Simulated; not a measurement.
# SiC: response to strain, part 2 of 2

Aim: deform SiC (equal xx and yy strain of +1 %) and compute stress, forces and field gradients with LAPW, PAW and all-electron datasets made for the crystal.

DFT PBEsol; a database cell (COD). «Crystal datasets» are all-electron PAW datasets made for this crystal. Earlier steps stand in the parts before.

### 5 Datasets made for this crystal

The input, input.yaml:

```yaml
crystal:
  lattice:
    - [3.1067581885, 0.0, 0.0]
    - [-1.5533790942, 2.6905315147, 0.0]
    - [0.0, 0.0, 5.048]
  atoms:
    - { symbol: Si, position: [0.3333333333, 0.6666666667, 0.0] }
    - { symbol: Si, position: [0.6666666667, 0.3333333333, 0.5] }
    - { symbol: C, position: [0.3333333333, 0.6666666667, 0.385] }
    - { symbol: C, position: [0.6666666667, 0.3333333333, 0.885] }
kpoints:
  mp_grid: { grid: [15, 15, 8] }
scf:
  occupations: { method: fermi_dirac, width: 0.08 }
hamiltonian:
  xc: pbesol
  pseudopotentials: { kind: all_electron, datasets: crystal }
output:
  forces: true
  stress: true
  eigenvalues: true
  efg: { contact_densities: true }
```

On the command line:

```console
> dft run input.yaml --threads 1 --pin off --max-ram 4096MiB --backend cpu --events-out ev --progress --plain --runs-dir out
```

The program printed:

```text
hamiltonian.pseudopotentials.datasets: crystal makes datasets for this crystal and solves the spheres of its atoms anew in each pass: cutoff 340.0 eV, the density's 1700.0 eV; for an error of 0.50 meV an atom under PBE, 2.0 meV for the cell; an energy difference from a run of another recipe may be off by several times the error for the cell, under r2SCAN by more, where some 0.1 meV an atom stays at smaller errors; C in spheres of 0.958 Å, 4 of its electrons in bands; Si in spheres of 0.921 Å, 4 of its electrons in bands, 8 on its site; only band paths and densities of states list, in semicore columns, the levels of the semicore shells that are solved separately: 2s of Si, 2p of Si
band count auto-derived: 13 (N_el = 16.0; filled up to band 8; 12 by the electrons, moments and atoms)
Engine: dft
Pseudopotentials: kind: all_electron
Pseudopotential: Si, paw, valence charge 12, recommended cutoff 340 eV (normal), Koelling and Harmon's equation, gaussian nucleus
Pseudopotential: C, paw, valence charge 4, recommended cutoff 340 eV (normal), Koelling and Harmon's equation, gaussian nucleus
Functional definition: PBEsol
  exchange = pbesol_x
  correlation = pbesol_c
Crystal: 4 atoms, lattice volume = 42.195 Å³
Basis set: ecut = 340 eV, 603 PW (Γ), exchange–correlation on 48×48×72 points (8 copies of the dense FFT grid, shifted against one another)
Bands: 13, of which v1, the nominal top of the filled ones, is band 8 counted from 1 (7 counted from 0)
Symmetry: 12 space group operations
Space group: P63mc (ITA 186), of the structure as read, at distance tolerance 3.5e-5 Å
k-points: 135 of 1800 (time reversal used)
Non-local potential: Si, projectors of the file, l = 0: 1, l = 1: 1
Non-local potential: C, projectors of the file, l = 0: 1, l = 1: 1
PAW form: soft (Blöchl's): semilocal exchange-correlation on the pseudo side does not see the compensation charge
PAW one-centre angular grid: Si, 110 points (default); XC on its mesh's 1867 points in the sphere
PAW one-centre angular grid: C, 110 points (default); XC on its mesh's 1955 points in the sphere
Initial density: superposition of atomic densities (neutral atoms: chi_scale 0, normalization atom)
Initial wavefunctions: pseudopotential atomic-orbital guess
Functional: x = pbesol(κ = 0.804, μ = 0.12345679012345678), c = pbesol(β = 0.046)
iter 1 solved again at ethr=6.83e-2 eV; its pass at ethr=1.00e-1 eV (dr2=1.09e1 eV) is discarded
SCF iter   1: F=—  HF=-17825.117583 eV  |F-HF|=—  |Δ(HF+E_count)|=         —  Δρ=1.48e-1  dr2=1.10e1  ethr=6.83e-2  ⟨swp⟩=2.0  Hψ=10982  notcnv=0
preconditioner: auto → none  [insulator: Δε(μ)=4.261 eV  Ē_g=13.120 eV  σ=0.080 eV  W_gap=1.00  n_scr=2 (ndim 8)  ℏωp=22.9 eV  f_vac=0.000  D(μ)=0.00/eV (n_scr^D=0)  ε∞_Penn≈4.0]
iter 2 solved again at ethr=3.76e-3 eV; its pass at ethr=6.83e-2 eV (dr2=6.02e-1 eV) is discarded
SCF iter   2: F=—  HF=-17822.261668 eV  |F-HF|=—  |Δ(HF+E_count)|=    2.86e0  Δρ=4.78e-2  dr2=6.21e-1  ethr=3.76e-3  ⟨swp⟩=3.3  Hψ=8787  notcnv=0  defer=47
SCF iter   3: F=—  HF=-17822.133715 eV  |F-HF|=—  |Δ(HF+E_count)|=   1.28e-1  Δρ=1.63e-2  dr2=6.51e-2  ethr=3.76e-3  ⟨swp⟩=3.1  Hψ=4079  notcnv=0  defer=5
SCF iter   4: F=—  HF=-17822.154824 eV  |F-HF|=—  |Δ(HF+E_count)|=   2.11e-2  Δρ=5.30e-3  dr2=8.75e-3  ethr=4.07e-4  ⟨swp⟩=2.2  Hψ=4526  notcnv=0  defer=27
SCF iter   5: F=—  HF=-17822.157626 eV  |F-HF|=—  |Δ(HF+E_count)|=   2.80e-3  Δρ=9.42e-4  dr2=2.95e-4  ethr=5.47e-5  ⟨swp⟩=3.1  Hψ=3196  notcnv=0  defer=10
SCF iter   6: F=—  HF=-17822.159598 eV  |F-HF|=—  |Δ(HF+E_count)|=   1.97e-3  Δρ=2.97e-4  dr2=1.25e-5  ethr=1.84e-6  ⟨swp⟩=3.1  Hψ=5258  notcnv=0  defer=7
SCF iter   7: F=—  HF=-17822.159608 eV  |F-HF|=—  |Δ(HF+E_count)|=   1.02e-5  Δρ=4.70e-5  dr2=1.14e-7  ethr=7.78e-8  ⟨swp⟩=2.9  Hψ=3139  notcnv=0  defer=2
SCF iter   8: F=-17822.159608 eV  HF=-17822.159608 eV  |F-HF|=1.86e-8  |Δ(HF+E_count)|=   5.76e-7  Δρ=8.57e-6  dr2=3.08e-8  ethr=7.10e-10  ⟨swp⟩=3.1  Hψ=3940  notcnv=0  defer=1
SCF 1 converged in 8 iterations: F = -17822.159599 eV  dr2 = 3.08e-8
  Residual-converged pass: ⟨swp⟩=3.1  Hψ=3621  notcnv=0  max |occ|·‖R‖ = 6.5e-6 eV (tolerance 6.7e-6 eV)  dr2=3.24e-8  dr2_onsite=1.06e-8  max |Δocc| = 1.2e-11
SCF converged after 8 iterations
Free energy (F): -17822.159599 eV
Harris-Foulkes:  -17822.159599 eV  (|F-HF|=1.86e-8)
Internal energy: -17822.159599 eV  (E = F + TS)
E sigma→0 (E₀):  -17822.159599 eV
Entropy (-TS):   -0.000000 eV (-0.000 meV/atom)
Past the cutoff: the bands carry plane waves up to 1.75 times it, of which those up to 1.5 times it add -0.000263 eV an atom, each by itself; the spheres take 0.000173 eV an atom off the energy for waves past 1.75 times it
By the cutoff:   a pressure is off by up to 0.008 GPa (1.2 times the spheres' own share and the shells' term, over an atom's volume, and 0.004 GPa: a bound that held against runs at twice the plane waves)
Past the cutoffs: a stress includes 0.0030 GPa for waves and charges beyond them, in addition to the slope of what the spheres take
In the spheres:  the bands' charges fall short by 3.0e-7 e at most (sound up to 1e-3), those of shells solved beside the bands by 8.2e-8 e (sound up to 5e-4)
Fermi energy:    11.865904 eV
--- Per-component energies (eV) ---
  The terms above E_closure are by the made datasets' own strengths, without shells solved beside the bands.
--- Forces (eV/Å), atoms counted from 1 ---
  atom   1  Si    -0.00000000    -0.00000000     0.64663144
  atom   2  Si     0.00000000     0.00000000     0.64663144
  atom   3  C     -0.00000000    -0.00000000    -0.64667005
  atom   4  C      0.00000000     0.00000000    -0.64667005
  max |Σ_I F_I| component: 7.72e-5 eV/Å
--- Stress (GPa, compression-positive) ---
       -4.521253       0.000000      -0.000000
        0.000000      -4.521253      -0.000000
        0.000000      -0.000000      -3.712523
  P = ⅓ Tr σ = -4.2517 GPa (-42.517 kbar)
  It holds what live shells' own plane waves past their cutoff add
--- PAW observables at the nuclei: V_zz in 10²¹ V/m², potentials from the cell's mean, atoms counted from 1 ---
  atom   1  Si V_zz =    +1.284354   η = 0.0000   by run symmetry: allowed
            electrostatic potential = -1360.246334 V   contact ρ = 12766.770566 e/Å³
  atom   2  Si V_zz =    +1.284354   η = 0.0000   by run symmetry: allowed
            electrostatic potential = -1360.246334 V   contact ρ = 12766.770566 e/Å³
  atom   3  C  V_zz =    +0.100752   η = 0.0000   by run symmetry: allowed
            electrostatic potential = -417.233328 V   contact ρ = 859.973823 e/Å³
  atom   4  C  V_zz =    +0.100752   η = 0.0000   by run symmetry: allowed
            electrostatic potential = -417.233328 V   contact ρ = 859.973823 e/Å³
--- Band table (eV; the first three rows and the last of 135) ---
  k-point 0: bands = ["-4.8559", "-1.3107", "2.1001", "9.1192", "9.1192", "10.4457", "10.4457", "10.7640", "14.9614", "16.6205", "16.9636"]
  k-point 1: bands = ["-4.7794", "-1.6359", "2.5507", "9.1624", "9.1624", "10.3168", "10.3866", "10.3866", "15.0337", "16.9425", "16.9882"]
  k-point 2: bands = ["-4.5514", "-2.3128", "3.5996", "9.2215", "9.2883", "9.2883", "10.2226", "10.2226", "15.2490", "17.0864", "17.0864"]
  k-point 134: bands = ["-0.1088", "-0.1088", "2.7962", "2.7962", "4.9170", "4.9170", "9.0207", "9.0207", "15.4558", "15.4558", "16.6125"]
```

Wall time 24 s (1 thread of Arm Neoverse V2, shared host); peak memory 0.73 GiB.

This run gives: pressure -4.25 GPa; gap on the k mesh 2.19 eV; largest force 0.647 eV/Å; Vzz Si1 1.28 (η = 0.00), C3 0.10 (η = 0.00) (10²¹ V/m²).

### 6 Side by side

Stress (GPa, compression positive):

```tsv
method	xx	yy	zz	yz	xz	xy
LAPW	-4.51	-4.51	-3.71	0.00	0.00	0.00
PAW	-4.47	-4.47	-3.69	0.00	0.00	0.00
crystal datasets	-4.52	-4.52	-3.71	0.00	0.00	0.00
```

Forces (eV/Å):

```tsv
atom	LAPW x	LAPW y	LAPW z	PAW x	PAW y	PAW z	crystal datasets x	crystal datasets y	crystal datasets z
Si1	0.000	0.000	0.647	0.000	0.000	0.648	0.000	0.000	0.647
Si2	0.000	0.000	0.647	0.000	0.000	0.648	0.000	0.000	0.647
C3	0.000	0.000	-0.647	0.000	0.000	-0.648	0.000	0.000	-0.647
C4	0.000	0.000	-0.647	0.000	0.000	-0.648	0.000	0.000	-0.647
```

| method | pressure (GPa) | gap on the k mesh (eV) | largest force (eV/Å) | Vzz Si1 (10²¹ V/m²) | Vzz C3 (10²¹ V/m²) | SCF cycles, by the record's count |
| --- | --- | --- | --- | --- | --- | --- |
| LAPW | -4.25 | 2.19 | 0.647 | – | – | 8 |
| PAW | -4.21 | 2.19 | 0.648 | 1.32 | 0.09 | 6 |
| crystal datasets | -4.25 | 2.19 | 0.647 | 1.28 | 0.10 | 8 |

### 7 Results

The summary covers parts 1 to 2.

| quantity | value |
| --- | --- |
| pressure | LAPW -4.25, PAW -4.21, crystal datasets -4.25 GPa |
| largest shear or deviatoric stress (LAPW) | 0.54 GPa |

The largest part of the stress beyond the pressure is 0.54 GPa in size, in the zz component; the atoms are carried along and not relaxed. No run of the undeformed cell stands beside it, so pressure and stress hold what the given cell had before the change, as far as its symmetry allows. PAW: stress within 0.05 GPa of LAPW, forces within 1 meV/Å. Crystal datasets: stress within 0.01 GPa of LAPW, forces within 1 meV/Å.
